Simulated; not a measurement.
# ClFH₄OSi₂: a spread of methods and bases

Aim: run ClFH₄OSi₂ under a spread of inputs, and see what each costs and gives.

Program: an electronic-structure code, Gaussian basis. Level of theory: the settings change from run to run. These are calculated values, not measurements.

## (1) The relaxed structure

The geometry comes from an earlier relaxation with PBE0-D4 in a triple-zeta def2 set; it is a stationary point, not always the lowest conformer.

SMILES `O[Si](F)([SiH3])Cl`, 9 atoms, charge 0, spin multiplicity 1.

Atoms are counted from 1 here; the program's logs count them from 0.

Bond lengths: O1–Si2 1.624 Å, O1–H6 0.960 Å, Si2–F3 1.594 Å, Si2–Si4 2.329 Å, Si2–Cl5 2.053 Å, Si4–H7 1.484 Å, Si4–H8 1.485 Å, Si4–H9 1.485 Å. Angles: Si2–O1–H6 119.7°, O1–Si2–F3 110.0°, O1–Si2–Si4 109.3°, O1–Si2–Cl5 110.0°, F3–Si2–Si4 110.8°, F3–Si2–Cl5 105.1°, Si4–Si2–Cl5 111.5°, Si2–Si4–H7 108.7°, Si2–Si4–H8 108.6°, Si2–Si4–H9 109.8°, H7–Si4–H8 109.8°, H7–Si4–H9 110.0°, H8–Si4–H9 109.8°.

## (2) RPBE/aug-cc-pVTZ

Options: charge +1, multiplicity 2, restricted open-shell orbitals, density fitting with cc-pVTZ-jkfit.

File in.yaml:

```yaml
crystal:
  periodic: [false, false, false]
  atoms:
    - {symbol: O, position_ang: [-0.503401, 1.851621, -0.195024]}
    - {symbol: Si, position_ang: [0.340569, 0.517999, -0.578330]}
    - {symbol: F, position_ang: [1.902216, 0.836235, -0.556258]}
    - {symbol: Si, position_ang: [-0.178706, -1.180553, 0.928347]}
    - {symbol: Cl, position_ang: [-0.065660, -0.039600, -2.511986]}
    - {symbol: H, position_ang: [-0.543352, 2.583156, -0.814900]}
    - {symbol: H, position_ang: [-1.623025, -1.501080, 0.806451]}
    - {symbol: H, position_ang: [0.632897, -2.377617, 0.592380]}
    - {symbol: H, position_ang: [0.127061, -0.736464, 2.312220]}
basis:
  gaussian: {orbitals: aug-cc-pVTZ, fitting: {mean_field: cc-pVTZ-jkfit}}
total_charge: 1
magnetization: {spin_polarized: false, initial_magnetization: 1}
hamiltonian: {xc: {name: RPBE}}
output: {forces: true}
```

Command:

```bash
dft run in.yaml --threads 4 --pin off --events-out ev --progress --plain --max-ram 10444MiB
```

Output, shortened:

```text
Functional definition: RPBE
  name "RPBE"
  cite "Hammer, Hansen & Nørskov, Phys. Rev. B 59, 7413 (1999) doi:10.1103/PhysRevB.59.7413"
  cite "Perdew, Burke & Ernzerhof, Phys. Rev. Lett. 77, 3865 (1996) doi:10.1103/PhysRevLett.77.3865"
[...]
641 factors; integrals over basis functions are off by at most 8.4e-1 eV
[...]
mean field -33100.82207074 eV, -1216.4327745567 hartree, gradient 6.8e-6 eV, S^2 0.750000; 9 other end points of the search recorded, 0 dependent functions left out
[...]
reference -33100.82212766 eV, -1216.4327766485 hartree; 33, 32 occupied and 301, 302 virtual orbitals, 641 factors
Total energy: -33100.82212766 eV, -1216.4327766485 hartree
Atom 0 at    -0.503401     1.851621    -0.195024 Å, force    -0.234654    -0.345893     1.118001 eV/Å
Atom 1 at     0.340569     0.517999    -0.578330 Å, force     0.561497     2.099376    -1.696953 eV/Å
Atom 2 at     1.902216     0.836235    -0.556258 Å, force     0.555160    -0.377029     0.464983 eV/Å
Atom 3 at    -0.178706    -1.180553     0.928347 Å, force    -0.743769    -2.311429     1.459990 eV/Å
Atom 4 at    -0.065660    -0.039600    -2.511986 Å, force    -0.220355    -0.630117    -0.170818 eV/Å
Atom 5 at    -0.543352     2.583156    -0.814900 Å, force    -0.248058     0.530182    -0.513092 eV/Å
Atom 6 at    -1.623025    -1.501080     0.806451 Å, force    -0.259478     0.276841    -0.349766 eV/Å
Atom 7 at     0.632897    -2.377617     0.592380 Å, force     0.308462     0.059989    -0.394962 eV/Å
Atom 8 at     0.127061    -0.736464     2.312220 Å, force     0.281194     0.698080     0.082616 eV/Å
Dipole moment:    -0.337768    -0.246023     0.292594 e Å
```

Wall time 17 s (4 threads of Intel Xeon Platinum 8488C, shared host); peak memory 0.98 GiB.

Largest force 2.833 eV/Å.

## (3) B3LYP/def2-SVP

Set apart from the defaults: charge -1, multiplicity 2, atoms shaken by 0.15 Å, the search for lower states set to off.

File in.yaml:

```yaml
crystal:
  periodic: [false, false, false]
  atoms:
    - {symbol: O, position_ang: [-0.468803, 2.186902, 0.048265]}
    - {symbol: Si, position_ang: [0.256804, 0.427801, -0.488192]}
    - {symbol: F, position_ang: [1.802849, 1.044784, -0.632074]}
    - {symbol: Si, position_ang: [-0.236595, -1.232122, 0.769272]}
    - {symbol: Cl, position_ang: [-0.221958, -0.022719, -2.757446]}
    - {symbol: H, position_ang: [-0.667740, 2.735711, -1.044075]}
    - {symbol: H, position_ang: [-1.728610, -1.261881, 0.808679]}
    - {symbol: H, position_ang: [0.598026, -2.334916, 0.651608]}
    - {symbol: H, position_ang: [-0.112197, -1.035889, 2.418818]}
basis:
  gaussian: {orbitals: def2-SVP}
total_charge: -1
magnetization: {spin_polarized: true, initial_magnetization: 1}
hamiltonian: {xc: {name: B3LYP}}
scf: {lower_state_search: off}
output: {forces: true}
```

Same command.

Output, shortened:

```text
Functional definition: B3LYP
  name "B3LYP"
  cite "Stephens, Devlin, Chabalowski & Frisch, J. Phys. Chem. 98, 11623 (1994) doi:10.1021/j100096a001"
  cite "Becke, Phys. Rev. A 38, 3098 (1988) doi:10.1103/PhysRevA.38.3098"
  cite "Lee, Yang & Parr, Phys. Rev. B 37, 785 (1988) doi:10.1103/PhysRevB.37.785"
  cite "Vosko, Wilk & Nusair, Can. J. Phys. 58, 1200 (1980) doi:10.1139/p80-159"
[...]
956 factors; integrals over basis functions are off by at most 1.2e-3 eV
[...]
mean field -33096.48839986 eV, -1216.2735150893 hartree, gradient 5.5e-6 eV, S^2 0.752646; 0 other end points of the search recorded, 0 dependent functions left out
[...]
reference -33096.48867391 eV, -1216.2735251606 hartree; 34, 33 occupied and 68, 69 virtual orbitals, 956 factors
Total energy: -33096.48867391 eV, -1216.2735251606 hartree
Atom 0 at    -0.468803     2.186902     0.048265 Å, force    -0.216206    -0.942781    -5.774757 eV/Å
Atom 1 at     0.256804     0.427801    -0.488192 Å, force    -0.200374     4.677483    -0.828478 eV/Å
Atom 2 at     1.802849     1.044784    -0.632074 Å, force    -0.300527    -0.887480    -0.189212 eV/Å
Atom 3 at    -0.236595    -1.232122     0.769272 Å, force    -1.247100     1.823729     3.606780 eV/Å
Atom 4 at    -0.221958    -0.022719    -2.757446 Å, force     0.176477     0.623316     0.076155 eV/Å
Atom 5 at    -0.667740     2.735711    -1.044075 Å, force     0.880687    -2.526654     4.712678 eV/Å
Atom 6 at    -1.728610    -1.261881     0.808679 Å, force    -0.313783    -0.298604    -0.313278 eV/Å
Atom 7 at     0.598026    -2.334916     0.651608 Å, force     1.277895    -1.989572    -0.661424 eV/Å
Atom 8 at    -0.112197    -1.035889     2.418818 Å, force    -0.057069    -0.479437    -0.628464 eV/Å
Dipole moment:     0.049857     0.013041    -0.466158 e Å
Checks for a lower state left out: stability, starts, cluster_reference, orbital_swaps, neighbouring_geometries, increment
```

Wall time 1.6 s (4 threads of Intel Xeon Platinum 8488C, shared host).

Largest force 5.855 eV/Å, ⟨S²⟩ 0.753.

## (4) HSE06/6-31G

File in.yaml:

```yaml
crystal:
  periodic: [false, false, false]
  atoms:
    - {symbol: O, position_ang: [-0.503401, 1.851621, -0.195024]}
    - {symbol: Si, position_ang: [0.340569, 0.517999, -0.578330]}
    - {symbol: F, position_ang: [1.902216, 0.836235, -0.556258]}
    - {symbol: Si, position_ang: [-0.178706, -1.180553, 0.928347]}
    - {symbol: Cl, position_ang: [-0.065660, -0.039600, -2.511986]}
    - {symbol: H, position_ang: [-0.543352, 2.583156, -0.814900]}
    - {symbol: H, position_ang: [-1.623025, -1.501080, 0.806451]}
    - {symbol: H, position_ang: [0.632897, -2.377617, 0.592380]}
    - {symbol: H, position_ang: [0.127061, -0.736464, 2.312220]}
basis:
  gaussian: {orbitals: 6-31G}
hamiltonian: {xc: {name: HSE06}}
```

The command is unchanged.

Output, shortened:

```text
Functional definition: HSE06
  name "HSE06"
  cite "Heyd, Scuseria & Ernzerhof, J. Chem. Phys. 118, 8207 (2003) doi:10.1063/1.1564060"
  cite "Krukau, Vydrov, Izmaylov & Scuseria, J. Chem. Phys. 125, 224106 (2006) doi:10.1063/1.2404663"
  cite "Heyd & Scuseria, J. Chem. Phys. 120, 7274 (2004) doi:10.1063/1.1668634"
  cite "Ernzerhof & Perdew, J. Chem. Phys. 109, 3313 (1998) doi:10.1063/1.476928"
  cite "Perdew, Burke & Ernzerhof, Phys. Rev. Lett. 77, 3865 (1996) doi:10.1103/PhysRevLett.77.3865"
  parent pbe
[...]
  # The whole range is PBE's own exchange, as in plane waves. The composition of these papers is wPBEh.
[...]
698 factors; integrals over basis functions are off by at most 2.4e-4 eV
117 factors; integrals over basis functions are off by at most 3.6e-7 eV
[...]
mean field -33088.80797794 eV, -1215.9912647897 hartree, gradient 2.5e-5 eV, S^2 0.000000; 0 other end points of the search recorded, 0 dependent functions left out
reference -33088.80801721 eV, -1215.9912662327 hartree; 33, 33 occupied and 32, 32 virtual orbitals, 698 factors
Total energy: -33088.80801721 eV, -1215.9912662327 hartree
```

Wall time 0.7 s (4 threads of Intel Xeon Platinum 8488C, shared host).

## (5) HSE06/cc-pVTZ

This run has a point charge of -1.00 e beside it, D3(BJ) dispersion.

Edit in.yaml of step 4 so:

```diff
@@ -13,3 +13,3 @@
 basis:
-  gaussian: {orbitals: 6-31G}
-hamiltonian: {xc: {name: HSE06}}
+  gaussian: {orbitals: cc-pVTZ, point_charges: [{charge: -1.00, position_ang: [6.814, -0.102, -0.968]}]}
+hamiltonian: {xc: {name: HSE06}, dispersion: d3bj}
```

The command is unchanged.

Output, shortened:

```text
Functional definition: HSE06
  name "HSE06"
  cite "Heyd, Scuseria & Ernzerhof, J. Chem. Phys. 118, 8207 (2003) doi:10.1063/1.1564060"
  cite "Krukau, Vydrov, Izmaylov & Scuseria, J. Chem. Phys. 125, 224106 (2006) doi:10.1063/1.2404663"
  cite "Heyd & Scuseria, J. Chem. Phys. 120, 7274 (2004) doi:10.1063/1.1668634"
  cite "Ernzerhof & Perdew, J. Chem. Phys. 109, 3313 (1998) doi:10.1063/1.476928"
  cite "Perdew, Burke & Ernzerhof, Phys. Rev. Lett. 77, 3865 (1996) doi:10.1103/PhysRevLett.77.3865"
  parent pbe
[...]
  # The whole range is PBE's own exchange, as in plane waves. The composition of these papers is wPBEh.
[...]
1420 factors; their error is unknown
107 factors; integrals over basis functions are off by at most 7.6e-7 eV
[...]
mean field -33098.21825194 eV, -1216.3370859806 hartree, gradient 4.9e-5 eV, S^2 0.000000; 0 other end points of the search recorded, 0 dependent functions left out
reference -33098.21829564 eV, -1216.3370875865 hartree; 33, 33 occupied and 185, 185 virtual orbitals, 1420 factors
Total energy: -33098.38916960 eV, -1216.3433670887 hartree
```

It took 1.9 s on 4 threads of Intel Xeon Platinum 8488C, shared host.

## (6) B97M-V/def2-mTZVPP

Set apart from the defaults: a point charge of 2.00 e beside it, the search for lower states set to off.

Edit in.yaml of step 5 so:

```diff
@@ -13,3 +13,5 @@
 basis:
-  gaussian: {orbitals: cc-pVTZ, point_charges: [{charge: -1.00, position_ang: [6.814, -0.102, -0.968]}]}
-hamiltonian: {xc: {name: HSE06}, dispersion: d3bj}
+  gaussian: {orbitals: def2-mTZVPP, point_charges: [{charge: 2.00, position_ang: [5.081, 0.974, -0.149]}]}
+hamiltonian: {xc: {name: B97M-V}}
+scf: {lower_state_search: off}
+output: {forces: true}
```

Launched as before.

Output, shortened:

```text
Functional definition: B97M-V
  name "B97M-V"
  cite "Mardirossian & Head-Gordon, J. Chem. Phys. 142, 074111 (2015) doi:10.1063/1.4907719"
  cite "Becke, J. Chem. Phys. 107, 8554 (1997) doi:10.1063/1.475007"
  cite "Vydrov & Van Voorhis, J. Chem. Phys. 133, 244103 (2010) doi:10.1063/1.3521275"
  # Of w^i u^j: cxij and so on, Table III.
[...]
  gx(w, u) = cx00 + cx01*u + cx02*u^2 + (cx10 + cx11*u)*w
  gss(w, u) = css00 + css02*u^2 + css10*w + (css32*w^3 + css42*w^4)*u^2
  gos(w, u) = cos00 + cos01*u + cos03*u^3 + cos10*w + cos32*w^3*u^2
[...]
      + integral(e_c_pw_mod_opposite_spin*gos(b97_w_opposite, b97_u_opposite)) + vv10(b, c)
[...]
1285 factors; their error is unknown
[...]
mean field -33106.26125320 eV, -1216.6326608252 hartree, gradient 8.1e-7 eV, S^2 0.000000; 0 other end points of the search recorded, 0 dependent functions left out
[...]
Atom 0 at    -0.503401     1.851621    -0.195024 Å, force     0.689317    -0.176500    -0.002445 eV/Å
Atom 1 at     0.340569     0.517999    -0.578330 Å, force    -2.679298    -0.465130    -0.143169 eV/Å
Atom 2 at     1.902216     0.836235    -0.556258 Å, force     2.577077     0.490204     0.104474 eV/Å
Atom 3 at    -0.178706    -1.180553     0.928347 Å, force    -0.266710    -0.214581     0.208361 eV/Å
Atom 4 at    -0.065660    -0.039600    -2.511986 Å, force     0.314702     0.081768     0.163351 eV/Å
Atom 5 at    -0.543352     2.583156    -0.814900 Å, force    -0.231889     0.080276    -0.032473 eV/Å
Atom 6 at    -1.623025    -1.501080     0.806451 Å, force     0.171078     0.115000    -0.076028 eV/Å
Atom 7 at     0.632897    -2.377617     0.592380 Å, force     0.071892     0.101658    -0.017641 eV/Å
Atom 8 at     0.127061    -0.736464     2.312220 Å, force     0.087160     0.025178    -0.086669 eV/Å
Dipole moment:    -0.778186    -0.042314     0.027864 e Å
Checks for a lower state left out: stability, starts, cluster_reference, orbital_swaps, neighbouring_geometries, increment
```

Wall time 2.1 s (4 threads of Intel Xeon Platinum 8488C, shared host).

Largest force 2.723 eV/Å, dipole 3.75 D.

## (7) B3LYP5/def2-TZVP

Edit in.yaml of step 6 so:

```diff
@@ -13,5 +13,3 @@
 basis:
-  gaussian: {orbitals: def2-mTZVPP, point_charges: [{charge: 2.00, position_ang: [5.081, 0.974, -0.149]}]}
-hamiltonian: {xc: {name: B97M-V}}
-scf: {lower_state_search: off}
-output: {forces: true}
+  gaussian: {orbitals: def2-TZVP}
+hamiltonian: {xc: {name: B3LYP5}}
```

Same command.

Output, shortened:

```text
Functional definition: B3LYP5
  name "B3LYP5"
  cite "Stephens, Devlin, Chabalowski & Frisch, J. Phys. Chem. 98, 11623 (1994) doi:10.1021/j100096a001"
  cite "Becke, Phys. Rev. A 38, 3098 (1988) doi:10.1103/PhysRevA.38.3098"
  cite "Lee, Yang & Parr, Phys. Rev. B 37, 785 (1988) doi:10.1103/PhysRevB.37.785"
  cite "Vosko, Wilk & Nusair, Can. J. Phys. 58, 1200 (1980) doi:10.1139/p80-159"
[...]
1268 factors; their error is unknown
[...]
mean field -33109.43223865 eV, -1216.7491923912 hartree, gradient 2.7e-5 eV, S^2 0.000000; 0 other end points of the search recorded, 0 dependent functions left out
reference -33109.43251871 eV, -1216.7492026833 hartree; 33, 33 occupied and 164, 164 virtual orbitals, 1268 factors
Total energy: -33109.43251871 eV, -1216.7492026833 hartree
```

Run time: 1.6 s. Hardware: 4 threads of Intel Xeon Platinum 8488C, shared host.

## (8) B3LYP5/def2-mTZVP

Set apart from the defaults: density fitting with def2-universal-jkfit, the search for lower states set to light.

Edit in.yaml of step 7 so:

```diff
@@ -13,3 +13,5 @@
 basis:
-  gaussian: {orbitals: def2-TZVP}
+  gaussian: {orbitals: def2-mTZVP, fitting: {mean_field: def2-universal-jkfit}}
 hamiltonian: {xc: {name: B3LYP5}}
+scf: {lower_state_search: light}
+output: {forces: true}
```

The command is unchanged.

Output, shortened:

```text
Functional definition: B3LYP5
  name "B3LYP5"
  cite "Stephens, Devlin, Chabalowski & Frisch, J. Phys. Chem. 98, 11623 (1994) doi:10.1021/j100096a001"
  cite "Becke, Phys. Rev. A 38, 3098 (1988) doi:10.1103/PhysRevA.38.3098"
  cite "Lee, Yang & Parr, Phys. Rev. B 37, 785 (1988) doi:10.1103/PhysRevB.37.785"
  cite "Vosko, Wilk & Nusair, Can. J. Phys. 58, 1200 (1980) doi:10.1139/p80-159"
[...]
610 factors; integrals over basis functions are off by at most 1.6e0 eV
[...]
mean field -33108.39808601 eV, -1216.7111879825 hartree, gradient 3.3e-5 eV, S^2 0.000000; 0 other end points of the search recorded, 0 dependent functions left out
[...]
reference -33108.39836404 eV, -1216.7111982001 hartree; 33, 33 occupied and 88, 88 virtual orbitals, 610 factors
Total energy: -33108.39836404 eV, -1216.7111982001 hartree
Atom 0 at    -0.503401     1.851621    -0.195024 Å, force    -0.206276     0.141757     0.284619 eV/Å
Atom 1 at     0.340569     0.517999    -0.578330 Å, force    -0.229277    -0.374479     0.339218 eV/Å
Atom 2 at     1.902216     0.836235    -0.556258 Å, force     0.604583     0.129865     0.014192 eV/Å
Atom 3 at    -0.178706    -1.180553     0.928347 Å, force    -0.016928    -0.082125     0.091503 eV/Å
Atom 4 at    -0.065660    -0.039600    -2.511986 Å, force    -0.104937    -0.125817    -0.529042 eV/Å
Atom 5 at    -0.543352     2.583156    -0.814900 Å, force    -0.047528     0.301210    -0.196389 eV/Å
Atom 6 at    -1.623025    -1.501080     0.806451 Å, force     0.048105     0.000124     0.014178 eV/Å
Atom 7 at     0.632897    -2.377617     0.592380 Å, force    -0.034312     0.033774     0.022821 eV/Å
Atom 8 at     0.127061    -0.736464     2.312220 Å, force    -0.013432    -0.024310    -0.041101 eV/Å
Dipole moment:    -0.190077     0.097863     0.103359 e Å
```

Wall time 0.85 s (4 threads of Intel Xeon Platinum 8488C, shared host).

Largest force 0.619 eV/Å, dipole 1.14 D.

## (9) B3LYP5/cc-pVTZ

Edit in.yaml of step 8 so:

```diff
@@ -13,5 +13,4 @@
 basis:
-  gaussian: {orbitals: def2-mTZVP, fitting: {mean_field: def2-universal-jkfit}}
+  gaussian: {orbitals: cc-pVTZ}
 hamiltonian: {xc: {name: B3LYP5}}
-scf: {lower_state_search: light}
 output: {forces: true}
```

The command is unchanged.

Output, shortened:

```text
Functional definition: B3LYP5
  name "B3LYP5"
  cite "Stephens, Devlin, Chabalowski & Frisch, J. Phys. Chem. 98, 11623 (1994) doi:10.1021/j100096a001"
  cite "Becke, Phys. Rev. A 38, 3098 (1988) doi:10.1103/PhysRevA.38.3098"
  cite "Lee, Yang & Parr, Phys. Rev. B 37, 785 (1988) doi:10.1103/PhysRevB.37.785"
  cite "Vosko, Wilk & Nusair, Can. J. Phys. 58, 1200 (1980) doi:10.1139/p80-159"
[...]
1409 factors; their error is unknown
[...]
mean field -33109.32353680 eV, -1216.7451976719 hartree, gradient 3.1e-5 eV, S^2 0.000000; 0 other end points of the search recorded, 0 dependent functions left out
[...]
reference -33109.32382087 eV, -1216.7452081111 hartree; 33, 33 occupied and 185, 185 virtual orbitals, 1409 factors
Total energy: -33109.32382087 eV, -1216.7452081111 hartree
Atom 0 at    -0.503401     1.851621    -0.195024 Å, force    -0.216662     0.333843     0.123489 eV/Å
Atom 1 at     0.340569     0.517999    -0.578330 Å, force    -0.198437    -0.295231     0.231212 eV/Å
Atom 2 at     1.902216     0.836235    -0.556258 Å, force     0.561812     0.121387     0.011018 eV/Å
Atom 3 at    -0.178706    -1.180553     0.928347 Å, force    -0.029455    -0.107487     0.104078 eV/Å
Atom 4 at    -0.065660    -0.039600    -2.511986 Å, force    -0.089462    -0.122533    -0.462860 eV/Å
Atom 5 at    -0.543352     2.583156    -0.814900 Å, force    -0.023947     0.083228    -0.024662 eV/Å
Atom 6 at    -1.623025    -1.501080     0.806451 Å, force     0.029218    -0.005733     0.015759 eV/Å
Atom 7 at     0.632897    -2.377617     0.592380 Å, force    -0.022885     0.015150     0.020683 eV/Å
Atom 8 at     0.127061    -0.736464     2.312220 Å, force    -0.010182    -0.022624    -0.018716 eV/Å
Dipole moment:    -0.170062     0.115374     0.077668 e Å
```

It took 2.5 s on 4 threads of Intel Xeon Platinum 8488C, shared host; peak memory 0.65 GiB.

Largest force 0.575 eV/Å, dipole 1.06 D.

## (10) HF/6-31++G**

Set apart from the defaults: unrestricted orbitals.

Edit in.yaml of step 9 so:

```diff
@@ -13,4 +13,5 @@
 basis:
-  gaussian: {orbitals: cc-pVTZ}
-hamiltonian: {xc: {name: B3LYP5}}
+  gaussian: {orbitals: "6-31++G**"}
+magnetization: {spin_polarized: true, initial_magnetization: 0}
+hamiltonian: {xc: {name: HF}}
 output: {forces: true}
```

Same command.

Output, shortened:

```text
Functional definition: HF
  name "HF"
  cite "Fock, Z. Phys. 61, 126 (1930) doi:10.1007/BF01340294"
  parent pbe
[...]
1114 factors; integrals over basis functions are off by at most 1.6e-3 eV
[...]
mean field -33038.12098275 eV, -1214.1285520734 hartree, gradient 2.0e-5 eV, S^2 0.000000; 0 other end points of the search recorded, 0 dependent functions left out
[...]
reference -33038.12098275 eV, -1214.1285520734 hartree; 33, 33 occupied and 98, 98 virtual orbitals, 1114 factors
Total energy: -33038.12098275 eV, -1214.1285520734 hartree
Atom 0 at    -0.503401     1.851621    -0.195024 Å, force     0.045229     0.738319    -0.806383 eV/Å
Atom 1 at     0.340569     0.517999    -0.578330 Å, force    -0.033193    -0.137671     0.302238 eV/Å
Atom 2 at     1.902216     0.836235    -0.556258 Å, force     0.037003     0.079087    -0.056240 eV/Å
Atom 3 at    -0.178706    -1.180553     0.928347 Å, force    -0.051403    -0.274877     0.230587 eV/Å
Atom 4 at    -0.065660    -0.039600    -2.511986 Å, force    -0.016254     0.028532    -0.196262 eV/Å
Atom 5 at    -0.543352     2.583156    -0.814900 Å, force    -0.023089    -0.572882     0.654284 eV/Å
Atom 6 at    -1.623025    -1.501080     0.806451 Å, force     0.201309     0.044076     0.019174 eV/Å
Atom 7 at     0.632897    -2.377617     0.592380 Å, force    -0.117943     0.152444     0.058644 eV/Å
Atom 8 at     0.127061    -0.736464     2.312220 Å, force    -0.041660    -0.057029    -0.206043 eV/Å
Dipole moment:    -0.184525     0.099743     0.115949 e Å
```

Run time: 1.2 s. Hardware: 4 threads of Intel Xeon Platinum 8488C, shared host.

Largest force 1.094 eV/Å, dipole 1.15 D, ⟨S²⟩ 0.000.

## (11) All runs side by side

| level | charge | multiplicity | geometry | functions | energy (eV) | time |
| --- | --- | --- | --- | --- | --- | --- |
| RPBE/aug-cc-pVTZ | 1 | 2 | relaxed | 334 | -33100.822 | 17 s |
| B3LYP/def2-SVP | -1 | 2 | shaken | 102 | -33096.489 | 1.6 s |
| HSE06/6-31G | 0 | 1 | relaxed | 65 | -33088.808 | 0.7 s |
| HSE06/cc-pVTZ | 0 | 1 | relaxed, point charge | 218 | -33098.389 | 1.9 s |
| B97M-V/def2-mTZVPP | 0 | 1 | relaxed, point charge | 149 | -33106.261 | 2.1 s |
| B3LYP5/def2-TZVP | 0 | 1 | relaxed | 197 | -33109.433 | 1.6 s |
| B3LYP5/def2-mTZVP | 0 | 1 | relaxed | 121 | -33108.398 | 0.85 s |
| B3LYP5/cc-pVTZ | 0 | 1 | relaxed | 218 | -33109.324 | 2.5 s |
| HF/6-31++G** | 0 | 1 | relaxed | 131 | -33038.121 | 1.2 s |

## (12) What came out

```
                                         quantity                   value
                                             runs                       9
                                         quickest      HSE06/6-31G, 0.7 s
                                          slowest  RPBE/aug-cc-pVTZ, 17 s
spread of total energies, same state and geometry                 71.3 eV
                  dipole, same state and geometry          1.06 to 1.15 D
```

In words: RPBE/aug-cc-pVTZ took 24 times as long as HSE06/6-31G. The jobs differ in tasks and options as well as level. Total energies at one charge and spin differ by 71 eV between levels, so only differences within one level mean anything. At the PBE0-D4/def2-TZVP geometry and in the same state, runs without warnings or point charges leave forces up to 1.09 eV/Å (HF/6-31++G**). At that geometry and state the dipole changes by 9 % between the lowest and highest value.
